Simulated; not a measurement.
# Ti3O5: relaxing cell and atoms

Aim: for Ti3O5, one run (relaxing cell and atoms).

Computed with an electronic-structure code (DFT PBE+U, scalar-relativistic, plane waves, PAW, unless a step's input says otherwise).

## 1. Starting point

The structure is monoclinic, space group C2/m (No. 12). The conventional cell has a = 9.781 Å, b = 3.787 Å, c = 9.961 Å, α = 90.00°, β = 91.87°, γ = 90.00°. Ti (site symmetry m) is surrounded by 6 O at 1.88 to 2.17 Å. Around Ti (site symmetry m) lie 6 O at 1.91 to 2.23 Å. O (site symmetry m) has 3 Ti at 1.88 to 1.98 Å as nearest neighbours. Around O (site symmetry m) lie 4 Ti at 1.95 to 2.23 Å. Around O (site symmetry m) lie 3 Ti at 1.88 to 1.97 Å. Around O (site symmetry m) lie 4 Ti at 2.01 to 2.21 Å. O (site symmetry m) has 4 Ti at 1.97 to 2.17 Å as nearest neighbours.

Structure file:

```cif
data_structure
_symmetry_space_group_name_H-M 'C2/m'
_symmetry_Int_Tables_number 12
_cell_length_a 9.7807
_cell_length_b 3.7872
_cell_length_c 9.9611
_cell_angle_alpha 90.000
_cell_angle_beta 91.868
_cell_angle_gamma 90.000
_cell_volume 368.78
loop_
_atom_site_label
_atom_site_type_symbol
_atom_site_symmetry_multiplicity
_atom_site_Wyckoff_symbol
_atom_site_fract_x
_atom_site_fract_y
_atom_site_fract_z
_atom_site_occupancy
Ti1 Ti 4 i 0.69707 0.50000 0.75631 1
Ti2 Ti 4 i 0.87168 0.00000 0.94867 1
Ti3 Ti 4 i 0.63527 0.50000 0.43547 1
O1 O 4 i 0.94812 0.00000 0.38669 1
O2 O 4 i 0.67737 0.00000 0.06068 1
O3 O 4 i 0.54598 0.50000 0.86784 1
O4 O 4 i 0.76576 0.00000 0.74884 1
O5 O 4 i 0.81193 0.50000 0.57364 1
```

The structure rests on an entry of the Materials Project (structure only); cell or positions may have been set otherwise for this series.

## 2. Relaxing cell and atoms: Ti3O5, no spin

The input, input.yaml:

```yaml
crystal:
  lattice:
    - [4.8903512795, -1.89359311, 0.0]
    - [4.8903512795, 1.89359311, 0.0]
    - [-0.3247276727, 0.0, 9.9557803806]
  atoms:
    - { symbol: Ti, position: [0.19707178, 0.19707178, 0.75631116] }
    - { symbol: Ti, position: [0.87168275, 0.87168275, 0.9486743] }
    - { symbol: Ti, position: [0.80292822, 0.80292822, 0.24368884] }
    - { symbol: Ti, position: [0.12831725, 0.12831725, 0.0513257] }
    - { symbol: Ti, position: [0.13527331, 0.13527331, 0.43546525] }
    - { symbol: Ti, position: [0.86472669, 0.86472669, 0.56453475] }
    - { symbol: O, position: [0.94812472, 0.94812472, 0.3866948] }
    - { symbol: O, position: [0.67736902, 0.67736902, 0.06067561] }
    - { symbol: O, position: [0.04598421, 0.04598421, 0.86784489] }
    - { symbol: O, position: [0.95401579, 0.95401579, 0.13215511] }
    - { symbol: O, position: [0.32263098, 0.32263098, 0.93932439] }
    - { symbol: O, position: [0.76576414, 0.76576414, 0.74883953] }
    - { symbol: O, position: [0.31193474, 0.31193474, 0.573637] }
    - { symbol: O, position: [0.23423586, 0.23423586, 0.25116047] }
    - { symbol: O, position: [0.05187528, 0.05187528, 0.6133052] }
    - { symbol: O, position: [0.68806526, 0.68806526, 0.426363] }
scf:
  occupations: { method: gaussian, width: 0.05 }
output:
  forces: true
  stress: true
  eigenvalues: true
hamiltonian:
  xc: pbe
  hubbard: { sites: [{ species: Ti, l: d, u_eff: 4.0 }] }
kpoints:
  mp_grid: { grid: [6, 6, 3] }
relax:
  f_tol: 0.01
  max_steps: 80
  cell: { stress_tol: 0.1 }
```

The run is started by

```sh
> dft run input.yaml --threads 8 --pin off --max-ram 16384MiB --backend cpu --events-out ev --progress --plain --runs-dir out
```

What it wrote:

```text
Warning: RAYON_NUM_THREADS=8 ignored (pool sized by the plan → 8); use --threads N
Ti: projections on atomic orbitals take those of the free atom [Ne] 3s2 3p6 3d2 4s2, of charge +0.00 (hamiltonian.pseudopotentials.projection_atoms); the dataset's partial waves leave at most 4.1e-7 of an orbital's norm unspanned inside its sphere
O: projections on atomic orbitals take those of the free atom [He] 2s2 2p4, of charge +0.00 (hamiltonian.pseudopotentials.projection_atoms); the dataset's partial waves leave at most 1.9e-8 of an orbital's norm unspanned inside its sphere
Engine: dft, x86_64-unknown-linux-gnu
Pseudopotentials: kind: paw
Pseudopotential: Ti, paw, valence charge 12, recommended cutoff 420 eV (normal), Ti.paw
Pseudopotential: O, paw, valence charge 6, recommended cutoff 420 eV (normal), O.paw
Functional definition: PBE
  parameter kappa = 0.804
  parameter beta = 0.06672455060314922
  exchange = pbe_x(kappa = kappa, mu = beta*pi^2/3)
  correlation = pbe_c(beta = beta)
Crystal: 16 atoms, lattice volume = 184.388 Å³
Basis set: ecut = 420 eV, 3625 PW (Γ), exchange–correlation on 72×72×144 points (8 copies of the dense FFT grid, shifted against one another)
Bands: 82, of which v1, the nominal top of the filled ones, is band 66 counted from 1 (65 counted from 0)
Symmetry: 4 space group operations
Space group: C2/m (ITA 12), of the structure as read, at distance tolerance 5.7e-5 Å
k-points: 34 of 108
Non-local potential: Ti, projectors of the file, l = 0: 3, l = 1: 2, l = 2: 3, l = 3: 1
Non-local potential: O, projectors of the file, l = 0: 2, l = 1: 2, l = 2: 1
PAW form: soft (Blöchl's): semilocal exchange-correlation on the pseudo side does not see the compensation charge
PAW one-centre angular grid: Ti, 590 points (default); XC on 64 Gauss nodes
PAW one-centre angular grid: O, 110 points (default); XC on 64 Gauss nodes
Initial density: superposition of atomic densities (chi_scale 0.1, normalization cell, long waves of neutral atoms under a Hubbard term (reshape's long-wave potential 0.26 eV rms, cloud 2.26 Å wide))
Initial wavefunctions: pseudopotential atomic-orbital guess
Functional: x = pbe(κ = 0.804, μ = 0.2195149727645171), c = pbe(β = 0.06672455060314922)
SCF iter   1: F=—  HF=-20675.117398 eV  |F-HF|=—  |Δ(HF+E_count)|=         —  Δρ=7.95e-2  dr2=2.43e1  ethr=3.10e-3  ⟨swp⟩=5.0  Hψ=10678  notcnv=0
preconditioner: auto → LDOS  [metal: Δε(μ)=0.021 eV  Ē_g=10.387 eV  σ=0.050 eV  W_gap=0.23  n_scr=48 (ndim 8)  ℏωp=25.1 eV  f_vac=0.016  D(μ)=11.98/eV (n_scr^D=114)  β→1.0]
SCF iter   2: F=—  HF=-20676.303248 eV  |F-HF|=—  |Δ(HF+E_count)|=    1.19e0  Δρ=1.23e-1  dr2=2.99e1  ethr=3.10e-3  ⟨swp⟩=3.7  Hψ=6440  notcnv=0  defer=331
SCF iter   3: F=—  HF=-20674.546276 eV  |F-HF|=—  |Δ(HF+E_count)|=    1.76e0  Δρ=6.33e-2  dr2=1.63e1  ethr=3.10e-3  ⟨swp⟩=3.0  Hψ=5852  notcnv=0  defer=227
SCF iter   4: F=—  HF=-20673.661106 eV  |F-HF|=—  |Δ(HF+E_count)|=   8.85e-1  Δρ=2.89e-2  dr2=2.08e0  ethr=3.10e-3  ⟨swp⟩=2.0  Hψ=5109  notcnv=0  defer=193
SCF iter   5: F=—  HF=-20673.785541 eV  |F-HF|=—  |Δ(HF+E_count)|=   1.24e-1  Δρ=2.00e-2  dr2=5.80e-1  ethr=1.58e-3  ⟨swp⟩=3.3  Hψ=7482  notcnv=0  defer=235
SCF iter   6: F=—  HF=-20673.890315 eV  |F-HF|=—  |Δ(HF+E_count)|=   1.05e-1  Δρ=1.79e-2  dr2=6.65e-1  ethr=4.39e-4  ⟨swp⟩=3.4  Hψ=4297  notcnv=0  defer=237
SCF iter   7: F=—  HF=-20673.875148 eV  |F-HF|=—  |Δ(HF+E_count)|=   1.52e-2  Δρ=1.31e-2  dr2=3.81e-1  ethr=4.39e-4  ⟨swp⟩=2.5  Hψ=4273  notcnv=0  defer=262
SCF iter   8: F=—  HF=-20673.883423 eV  |F-HF|=—  |Δ(HF+E_count)|=   8.27e-3  Δρ=1.16e-2  dr2=2.66e-1  ethr=2.89e-4  ⟨swp⟩=3.6  Hψ=4196  notcnv=0  defer=268
SCF iter   9: F=—  HF=-20673.875660 eV  |F-HF|=—  |Δ(HF+E_count)|=   7.76e-3  Δρ=5.86e-3  dr2=3.44e-2  ethr=2.01e-4  ⟨swp⟩=2.8  Hψ=4028  notcnv=0  defer=276
SCF iter  10: F=—  HF=-20673.887685 eV  |F-HF|=—  |Δ(HF+E_count)|=   1.20e-2  Δρ=4.45e-3  dr2=2.69e-2  ethr=2.61e-5  ⟨swp⟩=2.3  Hψ=4359  notcnv=0  defer=282
SCF iter  11: F=—  HF=-20673.896576 eV  |F-HF|=—  |Δ(HF+E_count)|=   8.89e-3  Δρ=3.31e-3  dr2=2.07e-2  ethr=2.04e-5  ⟨swp⟩=2.4  Hψ=3867  notcnv=0  defer=282
SCF iter  12: F=—  HF=-20673.899951 eV  |F-HF|=—  |Δ(HF+E_count)|=   3.38e-3  Δρ=2.06e-3  dr2=6.44e-3  ethr=1.57e-5  ⟨swp⟩=2.7  Hψ=4280  notcnv=0  defer=281
SCF iter  13: F=—  HF=-20673.899896 eV  |F-HF|=—  |Δ(HF+E_count)|=   5.48e-5  Δρ=1.31e-3  dr2=1.49e-3  ethr=4.88e-6  ⟨swp⟩=2.0  Hψ=3937  notcnv=0  defer=278
SCF iter  14: F=—  HF=-20673.900723 eV  |F-HF|=—  |Δ(HF+E_count)|=   8.27e-4  Δρ=8.65e-4  dr2=7.59e-4  ethr=1.13e-6  ⟨swp⟩=2.1  Hψ=3644  notcnv=0  defer=270
SCF iter  15: F=—  HF=-20673.901010 eV  |F-HF|=—  |Δ(HF+E_count)|=   2.86e-4  Δρ=4.26e-4  dr2=1.59e-4  ethr=5.75e-7  ⟨swp⟩=2.0  Hψ=3599  notcnv=0  defer=270
SCF iter  16: F=—  HF=-20673.901093 eV  |F-HF|=—  |Δ(HF+E_count)|=   8.30e-5  Δρ=2.96e-4  dr2=1.01e-4  ethr=1.20e-7  ⟨swp⟩=2.0  Hψ=3660  notcnv=0  defer=270
SCF iter  17: F=—  HF=-20673.901098 eV  |F-HF|=—  |Δ(HF+E_count)|=   5.07e-6  Δρ=2.47e-4  dr2=6.04e-5  ethr=7.68e-8  ⟨swp⟩=2.0  Hψ=3572  notcnv=0  defer=270
SCF iter  18: F=—  HF=-20673.901302 eV  |F-HF|=—  |Δ(HF+E_count)|=   2.04e-4  Δρ=2.08e-4  dr2=6.42e-5  ethr=4.58e-8  ⟨swp⟩=2.3  Hψ=3794  notcnv=0  defer=270
SCF iter  19: F=—  HF=-20673.901304 eV  |F-HF|=—  |Δ(HF+E_count)|=   2.53e-6  Δρ=1.18e-4  dr2=1.60e-5  ethr=4.58e-8  ⟨swp⟩=2.0  Hψ=3576  notcnv=0  defer=270
SCF iter  20: F=—  HF=-20673.901305 eV  |F-HF|=—  |Δ(HF+E_count)|=   7.24e-7  Δρ=9.32e-5  dr2=1.23e-5  ethr=1.21e-8  ⟨swp⟩=2.0  Hψ=3945  notcnv=0  defer=270
SCF iter  21: F=—  HF=-20673.901303 eV  |F-HF|=—  |Δ(HF+E_count)|=   2.09e-6  Δρ=4.53e-5  dr2=2.59e-6  ethr=9.29e-9  ⟨swp⟩=2.0  Hψ=3673  notcnv=0  defer=270
SCF iter  22: F=—  HF=-20673.901304 eV  |F-HF|=—  |Δ(HF+E_count)|=   6.96e-7  Δρ=3.88e-5  dr2=2.35e-6  ethr=1.96e-9  ⟨swp⟩=2.0  Hψ=3658  notcnv=0  defer=270
SCF iter  23: F=—  HF=-20673.901304 eV  |F-HF|=—  |Δ(HF+E_count)|=   7.97e-7  Δρ=2.64e-5  dr2=1.70e-6  ethr=1.78e-9  ⟨swp⟩=2.0  Hψ=3521  notcnv=0  defer=269
SCF iter  24: F=—  HF=-20673.901305 eV  |F-HF|=—  |Δ(HF+E_count)|=   9.23e-8  Δρ=1.41e-5  dr2=2.15e-7  ethr=1.29e-9  ⟨swp⟩=2.1  Hψ=3367  notcnv=0  defer=269
SCF iter  25: F=—  HF=-20673.901305 eV  |F-HF|=—  |Δ(HF+E_count)|=   8.70e-8  Δρ=1.05e-5  dr2=1.37e-7  ethr=7.58e-11  ⟨swp⟩=13.7  Hψ=12124  notcnv=0
SCF iter  26: F=—  HF=-20673.901305 eV  |F-HF|=—  |Δ(HF+E_count)|=   2.02e-8  Δρ=9.09e-6  dr2=1.04e-7  ethr=7.58e-11  ⟨swp⟩=4.0  Hψ=8692  notcnv=0
SCF iter  27: F=-20673.901305 eV  HF=-20673.901305 eV  |F-HF|=3.99e-8  |Δ(HF+E_count)|=   2.48e-8  Δρ=7.80e-6  dr2=8.38e-8  ethr=7.58e-11  ⟨swp⟩=4.1  Hψ=8785  notcnv=0
SCF 1 converged in 27 iterations: F = -20673.901305 eV  dr2 = 8.38e-8
relax step   1: F+E_penalty+E_count = -20673.90130465 eV  Δ(F+E_penalty+E_count) = +0.000e0 eV  max|allowed force component| = 5.874e-1 eV/Å  Δτ_max = 0.0000 Å  P = +6.752 GPa  Ω = 184.388 Å³  (27 SCF iters, dr2 threshold 1.00e-7 eV, accepted)
[... from here on, the SCF cycles and remarks between the steps are left out ...]
relax step   2: F+E_penalty+E_count = -20674.06766797 eV  Δ(F+E_penalty+E_count) = -1.664e-1 eV  max|allowed force component| = 3.334e-1 eV/Å  Δτ_max = 0.0259 Å  P = +1.720 GPa  Ω = 188.898 Å³  energy of the carried Pulay correction = -1.786e-2 eV  (16 SCF iters, dr2 threshold 1.60e-6 eV, accepted)
relax step   3: F+E_penalty+E_count = -20674.09681621 eV  Δ(F+E_penalty+E_count) = -2.915e-2 eV  max|allowed force component| = 1.408e-1 eV/Å  Δτ_max = 0.0256 Å  P = -0.267 GPa  Ω = 190.804 Å³  energy of the carried Pulay correction = -2.528e-2 eV  (15 SCF iters, dr2 threshold 1.60e-6 eV, accepted)
relax step   4: F+E_penalty+E_count = -20674.10174374 eV  Δ(F+E_penalty+E_count) = -4.928e-3 eV  max|allowed force component| = 8.967e-2 eV/Å  Δτ_max = 0.0134 Å  P = -0.265 GPa  Ω = 190.943 Å³  energy of the carried Pulay correction = -2.582e-2 eV  (13 SCF iters, dr2 threshold 1.24e-6 eV, accepted)
relax step   5: F+E_penalty+E_count = -20674.10439050 eV  Δ(F+E_penalty+E_count) = -2.647e-3 eV  max|allowed force component| = 3.976e-2 eV/Å  Δτ_max = 0.0102 Å  P = -0.050 GPa  Ω = 190.839 Å³  energy of the carried Pulay correction = -2.542e-2 eV  (15 SCF iters, dr2 threshold 5.03e-7 eV, accepted)
relax step   6: F+E_penalty+E_count = -20674.10225953 eV  Δ(F+E_penalty+E_count) = +2.131e-3 eV  max|allowed force component| = 1.065e-1 eV/Å  Δτ_max = 0.0078 Å  P = -0.096 GPa  Ω = 190.892 Å³  energy of the carried Pulay correction = -2.562e-2 eV  (14 SCF iters, dr2 threshold 9.88e-8 eV, rejected (line search))
relax step   7: F+E_penalty+E_count = -20674.10478776 eV  Δ(F+E_penalty+E_count) = -3.973e-4 eV  max|allowed force component| = 1.414e-2 eV/Å  Δτ_max = 0.0026 Å  P = +0.014 GPa  Ω = 190.800 Å³  energy of the carried Pulay correction = -2.527e-2 eV  (21 SCF iters, accepted)
relax step   8: F+E_penalty+E_count = -20674.10479105 eV  Δ(F+E_penalty+E_count) = -3.285e-6 eV  max|allowed force component| = 5.557e-3 eV/Å  Δτ_max = 0.0014 Å  P = -0.006 GPa  Ω = 190.812 Å³  energy of the carried Pulay correction = -2.531e-2 eV  (11 SCF iters, dr2 threshold 1.25e-8 eV, accepted)
relax step   9: F+E_penalty+E_count = -20674.13721053 eV  Δ(F+E_penalty+E_count) = -3.242e-2 eV  max|allowed force component| = 5.572e-3 eV/Å  Δτ_max = 0.0000 Å  P = +0.288 GPa  Ω = 190.812 Å³  stress off target by 4.04e-1 GPa  SCF on the basis re-selected at this cell (its energy is not comparable with the rows above)  (12 SCF iters)
relax step  10: F+E_penalty+E_count = -20674.13598430 eV  Δ(F+E_penalty+E_count) = +1.226e-3 eV  max|allowed force component| = 7.415e-2 eV/Å  Δτ_max = 0.0052 Å  P = +0.048 GPa  Ω = 191.011 Å³  energy of the carried Pulay correction = -7.736e-4 eV  (11 SCF iters, dr2 threshold 4.08e-7 eV, rejected (line search))
relax step  11: F+E_penalty+E_count = -20674.13646708 eV  Δ(F+E_penalty+E_count) = +7.434e-4 eV  max|allowed force component| = 6.180e-3 eV/Å  Δτ_max = 0.0006 Å  P = +0.023 GPa  Ω = 191.092 Å³  energy of the carried Pulay correction = -1.094e-3 eV  (22 SCF iters, accepted)
relax step  12: F+E_penalty+E_count = -20674.13744554 eV  Δ(F+E_penalty+E_count) = -9.785e-4 eV  max|allowed force component| = 6.186e-3 eV/Å  Δτ_max = 0.0000 Å  P = +0.027 GPa  Ω = 191.092 Å³  stress off target by 1.05e-1 GPa  SCF on the basis re-selected at this cell (its energy is not comparable with the rows above)  (5 SCF iters)
relax step  13: F+E_penalty+E_count = -20674.13732299 eV  Δ(F+E_penalty+E_count) = +1.226e-4 eV  max|allowed force component| = 3.976e-3 eV/Å  Δτ_max = 0.0010 Å  P = -0.006 GPa  Ω = 191.140 Å³  energy of the carried Pulay correction = -1.855e-4 eV  (11 SCF iters, dr2 threshold 2.76e-8 eV, accepted)
relax step  14: F+E_penalty+E_count = -20674.13741421 eV  Δ(F+E_penalty+E_count) = -9.122e-5 eV  max|allowed force component| = 3.972e-3 eV/Å  Δτ_max = 0.0000 Å  P = -0.006 GPa  Ω = 191.140 Å³  stress off target by 1.94e-2 GPa  SCF on the basis re-selected at this cell (its energy is not comparable with the rows above)  (7 SCF iters)
basis re-selected at this cell: Δ(F+E_penalty+E_count) = -9.122e-5 eV, ΔP = +0.000 GPa vs the last step (what re-selecting the basis moved, of the pressure what is left beyond the Pulay correction that the steps carried, after the strain that the cell walked since its last selection, with what the two solves' SCF thresholds leave and, on support functions, any second-order correction that the steps lacked; it is no measure of the basis error at this ecutwfc). This SCF's stress stands 1.94e-2 GPa from its target on what of the cell is left free (relax.cell.stress_tol is 1.00e-1 GPa) and its largest allowed force component is 3.97e-3 eV/Å (relax.f_tol is 1.00e-2 eV/Å): within both
SCF converged after 7 iterations
Free energy (F): -20674.137414 eV
Harris-Foulkes:  -20674.137414 eV  (|F-HF|=4.37e-11)
Internal energy: -20674.130597 eV  (E = F + TS)
E sigma→0 (E₀):  -20674.134005 eV
Entropy (-TS):   -0.006818 eV (-0.426 meV/atom)
Fermi energy:    11.254661 eV
--- Per-component energies (eV) ---
  E_band       = -1272.604780
  E_kinetic    = 3385.160953
  E_local      = -9951.344220  (includes V_loc(G=0)·N_el)
  E_nonlocal   = 505.873310
  E_hartree    = 3909.012205
  E_xc         = -1328.085435
  E_vxc        = -1680.206776  (∫ρ·V_xc dr)
  E_hubbard    = 19.495217  (on-site DFT+U / exact-exchange correction)
  E_vhub       = 11.914052  (the Hubbard potential's part of the band-sum identity)
  E_paw        = -7854.466898  (= ΣΔE_a)
  E_vpaw       = -1362.052422  (= ΣTr[D̂ρ^β])
  E_aug_tail   = 0.025702  (compensation charges beyond the density's cutoff)
  E_ewald      = -9359.801430
  E_smearing   = -0.006818  (= −TS)
  E_closure    = 0.000000  (closes the sum)
  Σ components = -20674.137414   (vs F -20674.137414, Δ=0.00e0)
--- Forces (eV/Å), atoms counted from 1 ---
  atom   1  Ti    -0.00397200    -0.00000000     0.00258316
  atom   2  Ti    -0.00113030    -0.00000000     0.00047516
  atom   3  Ti     0.00397200     0.00000000    -0.00258316
  atom   4  Ti     0.00113030     0.00000000    -0.00047516
  atom   5  Ti     0.00349296     0.00000000     0.00321585
  atom   6  Ti    -0.00349296    -0.00000000    -0.00321585
  atom   7  O     -0.00129008     0.00000000    -0.00159882
  atom   8  O     -0.00002618    -0.00000000    -0.00020623
  atom   9  O      0.00361985    -0.00000000     0.00062340
  atom  10  O     -0.00361985     0.00000000    -0.00062340
  atom  11  O      0.00002618     0.00000000     0.00020623
  atom  12  O     -0.00059350     0.00000000    -0.00067540
  atom  13  O      0.00078946    -0.00000000     0.00073664
  atom  14  O      0.00059350    -0.00000000     0.00067540
  atom  15  O      0.00129008    -0.00000000     0.00159882
  atom  16  O     -0.00078946     0.00000000    -0.00073664
  max |Σ_I F_I| component: 3.25e-19 eV/Å
--- Stress (GPa, compression-positive) ---
       -0.001441       0.000000      -0.007100
        0.000000      -0.019447       0.000000
       -0.007101       0.000000       0.003541
  P = ⅓ Tr σ = -0.0058 GPa (-0.058 kbar)
--- Band table (eV; the first three rows and the last of 34) ---
  k-point 0: bands = ["-48.6967", "-48.6653", "-48.6572", "-48.6558", "-47.9684", "-47.8864", "-25.3333", "-25.1652", "-25.1261", "-25.0720", "-24.8533", "-24.8310", "-24.7896", "-24.7727", "-24.7633", "-24.7338", "-24.7333", "-24.7147", "-24.5774", "-24.5580", "-24.2816", "-24.0490", "-23.9619", "-23.7242", "-9.7145", "-9.1276", "-9.0634", "-8.5551", "-8.4196", "-8.3907", "-8.3850", "-8.2690", "-8.2024", "-8.1536", "3.7996", "3.8279", "4.1612", "4.1783", "4.2239", "4.2962", "4.4360", "4.5712", "4.6740", "4.7644", "4.8190", "4.8593", "5.3182", "5.4536", "5.6455", "5.6914", "5.7270", "5.8604", "5.9682", "6.0255", "6.4141", "6.4691", "6.5269", "6.6076", "6.6549", "6.7613", "6.8787", "6.9079", "7.1592", "7.4478", "10.2824", "10.7536", "10.9365", "11.3506", "11.6175", "12.0076", "12.2033", "12.2478", "12.2965", "12.4033", "12.4774", "12.5084", "12.5315", "12.7082", "13.0152", "13.1389", "13.2430", "13.3232"]
[... 3 lines left out ...]
Occupation matrices written to <dir>
--- Relaxed structure (11 steps of the walk, 9 accepted, 3 SCFs on fresh bases) ---
  F+E_penalty+E_count = -20674.13741421 eV   max|allowed force component| = 3.972e-3 eV/Å   (the final SCF, on the basis selected at the relaxed cell)
  cell:  # Å, volume = 191.1395 Å³
    - [4.900719170780765, -1.9170969876538548, -0.025505143659155485]
    - [4.900719170780765, 1.9170969876538548, -0.025505143659155485]
    - [-0.3773395067682717, -3.873091533752753e-33, 10.174204898888721]
  atoms:
    - { symbol: Ti, position: [0.1985431167855198, 0.1985431167855198, 0.7527673635565619] }
    - { symbol: Ti, position: [0.8749988990621105, 0.8749988990621105, 0.9505004422581804] }
    - { symbol: Ti, position: [0.8014568832144802, 0.8014568832144802, 0.2472326364434381] }
    - { symbol: Ti, position: [0.12500110093788938, 0.12500110093788938, 0.04949955774181979] }
    - { symbol: Ti, position: [0.13745766992165714, 0.13745766992165714, 0.43639888173829927] }
    - { symbol: Ti, position: [0.8625423300783428, 0.8625423300783428, 0.5636011182617008] }
    - { symbol: O, position: [0.9463084348743244, 0.9463084348743244, 0.3889282933348773] }
    - { symbol: O, position: [0.6783011150108569, 0.6783011150108569, 0.06674984811466654] }
    - { symbol: O, position: [0.05061454572357068, 0.05061454572357068, 0.8655433010559606] }
    - { symbol: O, position: [0.9493854542764294, 0.9493854542764294, 0.1344566989440395] }
    - { symbol: O, position: [0.32169888498914323, 0.32169888498914323, 0.9332501518853338] }
    - { symbol: O, position: [0.762448704189155, 0.762448704189155, 0.7467719395635207] }
    - { symbol: O, position: [0.3148782252751632, 0.3148782252751632, 0.5755254627187781] }
    - { symbol: O, position: [0.23755129581084514, 0.23755129581084514, 0.2532280604364794] }
    - { symbol: O, position: [0.05369156512567588, 0.05369156512567588, 0.6110717066651228] }
    - { symbol: O, position: [0.6851217747248368, 0.6851217747248368, 0.42447453728122203] }
```

Wall time 86 s (8 threads of Intel Xeon Platinum 8488C (Sapphire Rapids), shared host); peak memory 1.6 GiB.

The steps of the relaxation:

```
step  E - E(step 1) (eV/cell)  largest force component (eV/Å)  pressure (GPa)  volume (Å³)
   1                   0.0000                          0.5874            6.75       184.39
   2                  -0.1664                          0.3334            1.72       188.90
   3                  -0.1955                          0.1408           -0.27       190.80
   4                  -0.2004                          0.0897           -0.27       190.94
   5                  -0.2031                          0.0398           -0.05       190.84
   6                  -0.2010                          0.1065           -0.10       190.89
   7                  -0.2035                          0.0141            0.01       190.80
   8                  -0.2035                          0.0056           -0.01       190.81
   9                  -0.2359                          0.0056            0.29       190.81
  10                  -0.2347                          0.0742            0.05       191.01
  11                  -0.2352                          0.0062            0.02       191.09
  12                  -0.2361                          0.0062            0.03       191.09
  13                  -0.2360                          0.0040           -0.01       191.14
  14                  -0.2361                          0.0040           -0.01       191.14
```

Step 1 is the start. Steps 9, 12, 14 each repeat the geometry before them on a plane-wave basis chosen anew, so the energy can jump there without any move. Steps 6, 10 were tried and not accepted.

Lengths and angles in the start's conventional setting:

|  | before | after | change |
| --- | --- | --- | --- |
| a (Å) | 9.781 | 9.802 | +0.2 % |
| b (Å) | 3.787 | 3.834 | +1.2 % |
| c (Å) | 9.961 | 10.181 | +2.2 % |
| β (°) | 91.87 | 92.42 | +0.6 % |
| volume (Å³/atom) | 11.52 | 11.95 | +3.7 % |
| shortest distance (Å) | 1.878 | 1.887 | +0.5 % |
| space group (0.01 Å) | C2/m | C2/m | same |

The run keeps the 4 symmetry operations of the start, so it could not have lowered the symmetry.

## 3. Summary of results

```
step  volume (Å³/atom)  pressure (GPa)  energy (eV)  gap on the mesh (eV)  time
   2             11.95             0.0   -20674.134                  0.00  86 s
```

```
                           quantity                                                                       value
relaxed cell, step 2 (conventional)  a = 9.802 Å, b = 3.834 Å, c = 10.181 Å, α = 90.00°, β = 92.42°, γ = 90.00°
```

The final runs have no spin polarisation, so no magnetic state was tried and one may lie lower.
